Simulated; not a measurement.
**The first electron to leave Np⁹⁺**

Np⁹⁺ stands in [Hg] 6p(1/2: 2, 3/2: 2). From which sub-shell is an electron easiest to take? Each removal is a run of its own. The parent's configuration is the lowest that an earlier search found at this level.

Program: a radial shooting solver on a logarithmic mesh, Libxc functionals. Level of theory: Dirac Kohn-Sham, relativistic LDA (MacDonald-Vosko exchange, VWN5 correlation), spin-unpolarised, spherical densities, finite nucleus. These are calculated values, not measurements, unless marked.

7 further runs of the same task are left out: 1 that didn't finish, 6 set aside as unsound or not needed.

### Step 1. The atom as given

```
element            : neptunium (Z = 93)
charge             : +9
electrons          : 84
configuration      : [Hg] 6p(1/2: 2, 3/2: 2)
nuclear rms radius : 5.7436 fm
```

In the logs a row gives level, spin channel, occupation and eigenvalue; Etot, Ekin, Encl (electron-nucleus), Eh (Hartree) and Exc are energies, all in hartree; err is the last residual, it the number of iterations.

A shell typed twice in an input gives the lower j, then the higher j.

### Step 2. The parent, Np⁹⁺

From an earlier run at this level the parent has E = -28757.157377 hartree and these outer levels (eV):

| level | occupation | energy (eV) |
| --- | --- | --- |
| 5s1/2 | 2 | -452.95 |
| 5p1/2 | 2 | -390.15 |
| 5p3/2 | 4 | -330.64 |
| 5d3/2 | 4 | -237.00 |
| 5d5/2 | 6 | -227.76 |
| 6s1/2 | 2 | -163.96 |
| 6p1/2 | 2 | -142.33 |
| 6p3/2 | 2 | -127.88 |

### Step 3. Remove 6p3/2: [Hg] 6p(1/2: 2, 3/2: 1)

Settings of this run:

```text
Z 93
configuration [Hg] 6p2 6p1
relativity Dirac
functional lda_x_rel,vwn5
spin unpolarised
j_filling energy
nucleus finite rms 5.7436 fm
c 137.035999084
```

What it wrote:

```text
1s1/2   1   2.0000       -4334.56811167
2s1/2   1   2.0000        -818.26981660
2p1/2   1   2.0000        -790.66509564
2p3/2   1   4.0000        -644.62037634
3s1/2   1   2.0000        -211.69468190
3p1/2   1   2.0000        -198.91451219
3p3/2   1   4.0000        -165.12234200
3d3/2   1   4.0000        -144.61257116
3d5/2   1   6.0000        -137.74886353
4s1/2   1   2.0000         -58.42189088
4p1/2   1   2.0000         -52.59847432
4p3/2   1   4.0000         -43.71239138
4d3/2   1   4.0000         -34.35179713
4d5/2   1   6.0000         -32.71087442
4f5/2   1   6.0000         -20.34809417
4f7/2   1   8.0000         -19.91346703
5s1/2   1   2.0000         -17.29318617
5p1/2   1   2.0000         -14.98344634
5p3/2   1   4.0000         -12.79102326
5d3/2   1   4.0000          -9.34321974
5d5/2   1   6.0000          -9.00121022
6s1/2   1   2.0000          -6.59756998
6p1/2   1   2.0000          -5.78775805
6p3/2   1   1.0000          -5.23319588
Etot -28752.191944122987
Ekin 35199.04032572196
Encl -73806.573022426
Eh 10252.19419964851
Exc -396.85344706745434
err 3.9933904689724405e-09
it 14
```

E − E(parent) = 135.12 eV.

### Step 4. Remove 6p1/2: [Hg] 6p(1/2: 1, 3/2: 2)

Input: that of step 3 with these lines changed.

```diff
@@ -1,3 +1,3 @@
 Z 93
-configuration [Hg] 6p2 6p1
+configuration [Hg] 6p1 6p2
 relativity Dirac
```

What it wrote:

```text
1s1/2   1   2.0000       -4334.63027084
2s1/2   1   2.0000        -818.32199294
2p1/2   1   2.0000        -790.71793224
2p3/2   1   4.0000        -644.67210709
3s1/2   1   2.0000        -211.74476906
3p1/2   1   2.0000        -198.96479327
3p3/2   1   4.0000        -165.17226896
3d3/2   1   4.0000        -144.66254796
3d5/2   1   6.0000        -137.79877411
4s1/2   1   2.0000         -58.47059456
4p1/2   1   2.0000         -52.64721608
4p3/2   1   4.0000         -43.76082926
4d3/2   1   4.0000         -34.40020214
4d5/2   1   6.0000         -32.75919079
4f5/2   1   6.0000         -20.39642178
4f7/2   1   8.0000         -19.96175253
5s1/2   1   2.0000         -17.33845406
5p1/2   1   2.0000         -15.02835833
5p3/2   1   4.0000         -12.83471188
5d3/2   1   4.0000          -9.38518878
5d5/2   1   6.0000          -9.04262693
6s1/2   1   2.0000          -6.62592139
6p1/2   1   1.0000          -5.81403127
6p3/2   1   2.0000          -5.25665599
Etot -28751.635981222207
Ekin 35196.95089905812
Encl -73800.09024102826
Eh 10248.278422642654
Exc -396.7750618947231
err 3.898254983680992e-09
it 14
```

E − E(parent) = 150.24 eV.

### Step 5. Remove 6s1/2: [Xe] 4f14 5d10 6s1 6p(1/2: 2, 3/2: 2)

Input: that of step 4 with these lines changed.

```diff
@@ -1,3 +1,3 @@
 Z 93
-configuration [Hg] 6p1 6p2
+configuration [Xe] 4f14 5d10 6s1 6p2 6p2
 relativity Dirac
```

What it wrote:

```text
1s1/2   1   2.0000       -4334.66002038
2s1/2   1   2.0000        -818.35461448
2p1/2   1   2.0000        -790.74896458
2p3/2   1   4.0000        -644.70404223
3s1/2   1   2.0000        -211.77927510
3p1/2   1   2.0000        -198.99892241
3p3/2   1   4.0000        -165.20666654
3d3/2   1   4.0000        -144.69688174
3d5/2   1   6.0000        -137.83319105
4s1/2   1   2.0000         -58.50545369
4p1/2   1   2.0000         -52.68198075
4p3/2   1   4.0000         -43.79551838
4d3/2   1   4.0000         -34.43489807
4d5/2   1   6.0000         -32.79385577
4f5/2   1   6.0000         -20.43119043
4f7/2   1   8.0000         -19.99650411
5s1/2   1   2.0000         -17.37103447
5p1/2   1   2.0000         -15.06057963
5p3/2   1   4.0000         -12.86584276
5d3/2   1   4.0000          -9.41482253
5d5/2   1   6.0000          -9.07178130
6s1/2   1   1.0000          -6.64453288
6p1/2   1   2.0000          -5.83107013
6p3/2   1   2.0000          -5.27159774
Etot -28750.823304789414
Ekin 35195.782336030265
Encl -73795.46969536363
Eh 10245.585400192209
Exc -396.72134564825853
err 3.849930559326128e-09
it 14
```

E − E(parent) = 172.36 eV.

### Step 6. Remove 5d5/2: [Xe] 4f14 5d(3/2: 4, 5/2: 5) 6s2 6p(1/2: 2, 3/2: 2)

Input: that of step 5 with these lines changed.

```diff
@@ -1,3 +1,3 @@
 Z 93
-configuration [Xe] 4f14 5d10 6s1 6p2 6p2
+configuration [Xe] 4f14 5d4 5d5 6s2 6p2 6p2
 relativity Dirac
```

What it wrote:

```text
1s1/2   1   2.0000       -4334.94110325
2s1/2   1   2.0000        -818.66539684
2p1/2   1   2.0000        -791.05751041
2p3/2   1   4.0000        -645.01556317
3s1/2   1   2.0000        -212.07509952
3p1/2   1   2.0000        -199.29603229
3p3/2   1   4.0000        -165.50143362
3d3/2   1   4.0000        -144.99717734
3d5/2   1   6.0000        -138.13249956
4s1/2   1   2.0000         -58.78353895
4p1/2   1   2.0000         -52.96035002
4p3/2   1   4.0000         -44.07014594
4d3/2   1   4.0000         -34.71049126
4d5/2   1   6.0000         -33.06827695
4f5/2   1   6.0000         -20.70581736
4f7/2   1   8.0000         -20.27053775
5s1/2   1   2.0000         -17.60021248
5p1/2   1   2.0000         -15.28391451
5p3/2   1   4.0000         -13.07033138
5d3/2   1   4.0000          -9.60069606
5d5/2   1   5.0000          -9.25151991
6s1/2   1   2.0000          -6.72881263
6p1/2   1   2.0000          -5.90484965
6p3/2   1   2.0000          -5.33219720
Etot -28748.348402035303
Ekin 35196.15767459693
Encl -73772.63229282016
Eh 10224.366615251156
Exc -396.2403990632347
err 3.866569513447999e-09
it 14
```

E − E(parent) = 239.70 eV.

### Step 7. All runs together

| case | final configuration | Δ-SCF (eV) | −ε of the level emptied (eV) |
| --- | --- | --- | --- |
| remove 6p3/2 | [Hg] 6p(1/2: 2, 3/2: 1) | 135.12 | 127.88 |
| remove 6p1/2 | [Hg] 6p(1/2: 1, 3/2: 2) | 150.24 | 142.33 |
| remove 6s1/2 | [Xe] 4f14 5d10 6s1 6p(1/2: 2, 3/2: 2) | 172.36 | 163.96 |
| remove 5d5/2 | [Xe] 4f14 5d(3/2: 4, 5/2: 5) 6s2 6p(1/2: 2, 3/2: 2) | 239.70 | 227.76 |

What this shows: Removal from 6p3/2 costs least (135.12 eV), ahead of 6p1/2 (150.24 eV). 6p3/2 is also the highest occupied level of the parent. NIST lists 136 eV (theoretical); its ground configuration differs from the one found lowest here for the parent and the ion. Spin polarisation and multiplet splitting are left out, so open shells lie too high by an amount that depends on their filling.

Timing: 5 timed runs behind this took 0.38 to 0.44 s of wall time each (median 0.4 s), on one thread (processor not recorded).
